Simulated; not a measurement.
**YBi2Br: one candidate of a structure search**

Aim: relax a trial structure of YBi2Br and see where it ends.

Method: DFT PBE, scalar-relativistic, plane waves, PAW.

## Step 1: Starting point

The structure is tetragonal, space group P4/mmm (No. 123). Conventional cell: a = 3.865 Å, b = 3.865 Å, c = 7.664 Å, α = 90.00°, β = 90.00°, γ = 90.00°. Y (site symmetry 4/mmm) has 8 Bi at 3.35 Å and 2 Br at 3.83 Å as nearest neighbours. Bi (site symmetry 4mm) is surrounded by 4 Br at 3.33 Å and 4 Y at 3.35 Å and 6 Bi at 3.80 to 3.87 Å. Br (site symmetry 4/mmm) is surrounded by 8 Bi at 3.33 Å and 2 Y at 3.83 Å.

As a file:

```xyz
4
Lattice="3.8653 0.0000 0.0000 0.0000 3.8653 0.0000 0.0000 0.0000 7.6639" Properties=species:S:1:pos:R:3 pbc="T T T"
Y     0.0000    0.0000    3.8319
Bi    1.9327    1.9327    1.9011
Bi    1.9327    1.9327    5.7628
Br    0.0000    0.0000    0.0000
```

The cell is invented: species swapped into a database cell of MnGaIr2 (P4/mmm, No. 123), with Y on the Mn sites, Br on the Ga sites and Bi on the Ir sites. The dimensions are guesses.

## Step 2: Probe: one point on a coarse mesh

Input file input.yaml:

```yaml
crystal:
  lattice:
    - [3.86530291, 0.0, 0.0]
    - [0.0, 3.86530291, 0.0]
    - [0.0, 0.0, 7.66385434]
  atoms:
    - { symbol: "Y", position: [0.0, 0.0, 0.5] }
    - { symbol: Bi, position: [0.5, 0.5, 0.248055] }
    - { symbol: Bi, position: [0.5, 0.5, 0.751945] }
    - { symbol: Br, position: [0.0, 0.0, 0.0] }
basis:
  ecutwfc: 420
kpoints:
  mp_grid: { grid: [4, 4, 2] }
hamiltonian:
  xc: pbe
scf:
  occupations: { method: gaussian, width: 0.1 }
  lower_state_search: "off"
output:
  forces: true
  stress: true
  eigenvalues: true
```

On the command line:

```sh
$ dft run input.yaml --threads 1 --pin off --max-ram 2560MiB --backend cpu --events-out ev --progress --plain --runs-dir out
```

The program printed, shortened:

```text
[...]
SCF converged after 6 iterations
Free energy (F): -31426.519838 eV
[...]
E sigma→0 (E₀):  -31426.513654 eV
Entropy (-TS):   -0.012366 eV (-3.092 meV/atom)
Fermi energy:    10.430590 eV
[...]
--- Forces (eV/Å), atoms counted from 1 ---
  atom   1  Y     -0.00000000    -0.00000000     0.00000000
  atom   2  Bi     0.00000000     0.00000000     1.14690974
  atom   3  Bi     0.00000000     0.00000000    -1.14690974
  atom   4  Br    -0.00000000     0.00000000     0.00000000
[...]
--- Stress (GPa, compression-positive) ---
        2.317919       0.000000       0.000000
        0.000000       2.317919       0.000000
        0.000000       0.000000       1.765848
  P = ⅓ Tr σ = 2.1339 GPa (21.339 kbar)
--- Band table (eV; the first three rows and the last of 12) ---
[...]
```

It took 2.8 s on 1 thread of Arm Neoverse V1, shared host; peak memory 0.39 GiB.

Read-out: pressure 2.1 GPa, largest force 1.15 eV/Å, gap on this mesh none (metal). A guess like this is first relaxed loosely on the coarse mesh.

(Continued in part 2 of 3.)
